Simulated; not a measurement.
**Ca: what the sphere radii change**

Aim: hold Ca and all else fixed and vary the sphere radii, to see how far energy and properties move.

Program: an electronic-structure code. Level of theory: DFT, PBE, all-electron LAPW, scalar-relativistic. These are calculated values, not measurements.

### 1 The structure to begin with

The structure is cubic, space group Fm-3m (No. 225). The conventional cell has a = 5.588 Å, b = 5.588 Å, c = 5.588 Å, α = 90.00°, β = 90.00°, γ = 90.00°. Around Ca (site symmetry m-3m) lie 12 Ca at 3.95 Å.

As a file:

```cif
data_structure
_symmetry_space_group_name_H-M 'Fm-3m'
_symmetry_Int_Tables_number 225
_cell_length_a 5.5884
_cell_length_b 5.5884
_cell_length_c 5.5884
_cell_angle_alpha 90.000
_cell_angle_beta 90.000
_cell_angle_gamma 90.000
_cell_volume 174.53
loop_
_atom_site_label
_atom_site_type_symbol
_atom_site_symmetry_multiplicity
_atom_site_Wyckoff_symbol
_atom_site_fract_x
_atom_site_fract_y
_atom_site_fract_z
_atom_site_occupancy
Ca1 Ca 4 a 0.00000 0.00000 0.00000 1
```

The file gives the conventional cell by its symmetry; the runs use the cell typed in the input.

The cell comes from a crystallographic database entry that wasn't checked; take it as a given geometry, which may be far from equilibrium.

### 2 With all sphere radii typed as 1.185 Å

input.yaml

```yaml
crystal:
  lattice:
    - [0.0, 2.7942, 2.7942]
    - [2.7942, 0.0, 2.7942]
    - [2.7942, 2.7942, 0.0]
  atoms:
    - { symbol: Ca, position: [0.0, 0.0, 0.0] }
kpoints:
  mp_grid: { grid: [11, 11, 11] }
scf:
  occupations: { method: fermi_dirac, width: 0.08 }
hamiltonian:
  xc: pbe
  pseudopotentials:
    kind: all_electron
    lapw: { basis_error: 0.0005, muffin_tin_radii: { Ca: 1.185 } }
output:
  forces: true
  stress: true
  eigenvalues: true
```

Output (excerpt; [...] marks lines left out):

```text
LAPW: plane waves up to 8.684 Å⁻¹, error target 5.0e-4 eV per atom; small_component_spin mean_spin; Ca in spheres of 1.185 Å, 18 of its electrons in bands, Dirac shells []
[...]
Pseudopotentials: kind: all_electron
Pseudopotential: Ca, LAPW, valence charge 18, Koelling and Harmon's equation, gaussian nucleus
Functional definition: PBE
[...]
Crystal: 1 atoms, lattice volume = 43.632 Å³
Basis set: ecut = 287.3240784183942 eV, 531 PW (Γ), exchange–correlation at level 2
Bands: 13, of which v1, the nominal top of the filled ones, is band 9 counted from 1 (8 counted from 0)
Symmetry: 48 space group operations
Space group: Fm-3m (ITA 225), of the structure as read, at distance tolerance 3.5e-5 Å
k-points: 56 of 1331
[...]
SCF iter   1: F=—  HF=-18514.475933 eV  |F-HF|=—  |Δ(HF+E_count)|=         —  Δρ=5.20e-3  dr2=1.21e-2  ethr=6.72e-5  ⟨swp⟩=2.9  Hψ=4679  notcnv=0
[...]
SCF iter   7: F=-18514.481010 eV  HF=-18514.481010 eV  |F-HF|=2.28e-9  |Δ(HF+E_count)|=   6.89e-8  Δρ=4.11e-6  dr2=7.45e-9  ethr=1.29e-9  ⟨swp⟩=3.0  Hψ=2306  notcnv=0
[...]
SCF converged after 7 iterations
Free energy (F): -18514.481010 eV
[...]
E sigma→0 (E₀):  -18514.467891 eV
Entropy (-TS):   -0.026237 eV (-26.237 meV/atom)
Fermi energy:    4.990071 eV
[...]
--- Forces (eV/Å), atoms counted from 1 ---
  atom   1  Ca     0.00000000    -0.00000000     0.00000000
[...]
--- Stress (GPa, compression-positive) ---
       -0.548292      -0.000000       0.000000
       -0.000000      -0.548292       0.000000
        0.000000       0.000000      -0.548292
  P = ⅓ Tr σ = -0.5483 GPa (-5.483 kbar)
--- Band table (eV; the first three rows and the last of 56) ---
  k-point 0: bands = ["-404.1437", "-324.5047", "-324.5047", "-324.5047", "-37.1115", "-18.0292", "-18.0292", "-18.0292", "1.0311", "7.2846", "7.2846", "7.2846", "8.3108"]
[...]
```

It took 3.7 s on 1 thread, shared host.

In short: pressure -0.55 GPa; no gap.

### 3 With all sphere radii typed as 1.423 Å

Edit input.yaml of step 2 so:

```diff
@@ -15,3 +15,3 @@
     kind: all_electron
-    lapw: { basis_error: 0.0005, muffin_tin_radii: { Ca: 1.185 } }
+    lapw: { basis_error: 0.0005, muffin_tin_radii: { Ca: 1.423 } }
 output:
```

Output (excerpt; [...] marks lines left out):

```text
LAPW: plane waves up to 7.252 Å⁻¹, error target 5.0e-4 eV per atom; small_component_spin mean_spin; Ca in spheres of 1.423 Å, 16 of its electrons in bands, Dirac shells []
[...]
[... 1 set-up line as earlier in the session ...]
Pseudopotential: Ca, LAPW, valence charge 16, Koelling and Harmon's equation, gaussian nucleus
[... 1 set-up line as earlier in the session ...]
[...]
Crystal: 1 atoms, lattice volume = 43.632 Å³
Basis set: ecut = 200.34803448161028 eV, 283 PW (Γ), exchange–correlation at level 2
Bands: 12, of which v1, the nominal top of the filled ones, is band 8 counted from 1 (7 counted from 0)
[... 2 set-up lines as earlier in the session ...]
k-points: 56 of 1331
[...]
SCF iter   1: F=—  HF=-18514.475985 eV  |F-HF|=—  |Δ(HF+E_count)|=         —  Δρ=3.84e-3  dr2=9.65e-3  ethr=6.10e-5  ⟨swp⟩=3.1  Hψ=4514  notcnv=0
[...]
SCF iter   7: F=-18514.480990 eV  HF=-18514.480990 eV  |F-HF|=1.09e-8  |Δ(HF+E_count)|=   2.77e-8  Δρ=3.90e-6  dr2=9.74e-9  ethr=1.95e-9  ⟨swp⟩=3.0  Hψ=2138  notcnv=0
[...]
SCF converged after 7 iterations
Free energy (F): -18514.480990 eV
[...]
E sigma→0 (E₀):  -18514.467872 eV
Entropy (-TS):   -0.026236 eV (-26.236 meV/atom)
Fermi energy:    4.989948 eV
[...]
--- Forces (eV/Å), atoms counted from 1 ---
  atom   1  Ca    -0.00000000     0.00000000    -0.00000000
[...]
--- Stress (GPa, compression-positive) ---
       -0.545870      -0.000000      -0.000000
       -0.000000      -0.545870      -0.000000
       -0.000000      -0.000000      -0.545870
  P = ⅓ Tr σ = -0.5459 GPa (-5.459 kbar)
--- Band table (eV; the first three rows and the last of 56) ---
  k-point 0: bands = ["-324.5046", "-324.5046", "-324.5046", "-37.1114", "-18.0290", "-18.0290", "-18.0290", "1.0309", "7.2847", "7.2847", "7.2847", "8.3110"]
[...]
```

Run time: 2.8 s. Hardware: 1 thread, shared host.

This run gives: pressure -0.55 GPa; no gap.

### 4 With all sphere radii typed as 1.66 Å

Edit input.yaml of step 3 so:

```diff
@@ -15,3 +15,3 @@
     kind: all_electron
-    lapw: { basis_error: 0.0005, muffin_tin_radii: { Ca: 1.423 } }
+    lapw: { basis_error: 0.0005, muffin_tin_radii: { Ca: 1.66 } }
 output:
```

Output (excerpt; [...] marks lines left out):

```text
LAPW: plane waves up to 6.015 Å⁻¹, error target 5.0e-4 eV per atom; small_component_spin mean_spin; Ca in spheres of 1.660 Å, 10 of its electrons in bands, Dirac shells []
[...]
[... 1 set-up line as earlier in the session ...]
Pseudopotential: Ca, LAPW, valence charge 10, Koelling and Harmon's equation, gaussian nucleus
[... 1 set-up line as earlier in the session ...]
[...]
Crystal: 1 atoms, lattice volume = 43.632 Å³
Basis set: ecut = 137.8380942037436 eV, 169 PW (Γ), exchange–correlation at level 2
Bands: 9, of which v1, the nominal top of the filled ones, is band 5 counted from 1 (4 counted from 0)
[... 2 set-up lines as earlier in the session ...]
k-points: 56 of 1331
[...]
SCF iter   1: F=—  HF=-18514.476126 eV  |F-HF|=—  |Δ(HF+E_count)|=         —  Δρ=3.52e-3  dr2=1.06e-2  ethr=1.07e-4  ⟨swp⟩=3.1  Hψ=3870  notcnv=0
[...]
SCF iter   6: F=-18514.481046 eV  HF=-18514.481046 eV  |F-HF|=5.46e-11  |Δ(HF+E_count)|=   3.56e-8  Δρ=3.13e-7  dr2=6.54e-11  ethr=1.63e-10  ⟨swp⟩=3.0  Hψ=1634  notcnv=0
[...]
SCF converged after 6 iterations
Free energy (F): -18514.481046 eV
[...]
E sigma→0 (E₀):  -18514.467928 eV
Entropy (-TS):   -0.026237 eV (-26.237 meV/atom)
Fermi energy:    4.989962 eV
[...]
--- Forces (eV/Å), atoms counted from 1 ---
  atom   1  Ca    -0.00000000    -0.00000000     0.00000000
[...]
--- Stress (GPa, compression-positive) ---
       -0.546341      -0.000000       0.000000
       -0.000000      -0.546341      -0.000000
        0.000000      -0.000000      -0.546341
  P = ⅓ Tr σ = -0.5463 GPa (-5.463 kbar)
--- Band table (eV; the first three rows and the last of 56) ---
  k-point 0: bands = ["-37.1117", "-18.0293", "-18.0293", "-18.0293", "1.0310", "7.2845", "7.2845", "7.2845", "8.3107"]
[...]
```

It took 1.6 s on 1 thread, shared host.

This run gives: pressure -0.55 GPa; no gap.

### 5 All runs together

| sphere radius (Å) | energy from the first row (meV/atom) | pressure (GPa) | SCF cycles, all passes | time |
| --- | --- | --- | --- | --- |
| all sphere radii typed as 1.185 Å | 0.00 | -0.55 | 7 | 3.7 s |
| all sphere radii typed as 1.423 Å | 0.02 | -0.55 | 7 | 2.8 s |
| all sphere radii typed as 1.66 Å | -0.04 | -0.55 | 6 | 1.6 s |

Energies are those extrapolated to zero smearing.

### 6 Summary of results

| quantity | value |
| --- | --- |
| largest change of energy from «all sphere radii typed as 1.185 Å» (zero smearing) | 0.0 meV/atom (all sphere radii typed as 1.66 Å) |
| pressure, in all runs (LAPW) | -0.55 GPa |

**Reading.** Across the runs the energy spans 0.1 meV/atom. A complete basis would give the same answer for any radius, so the spread shows part of the basis error. The pressure spans under 0.01 GPa (LAPW).
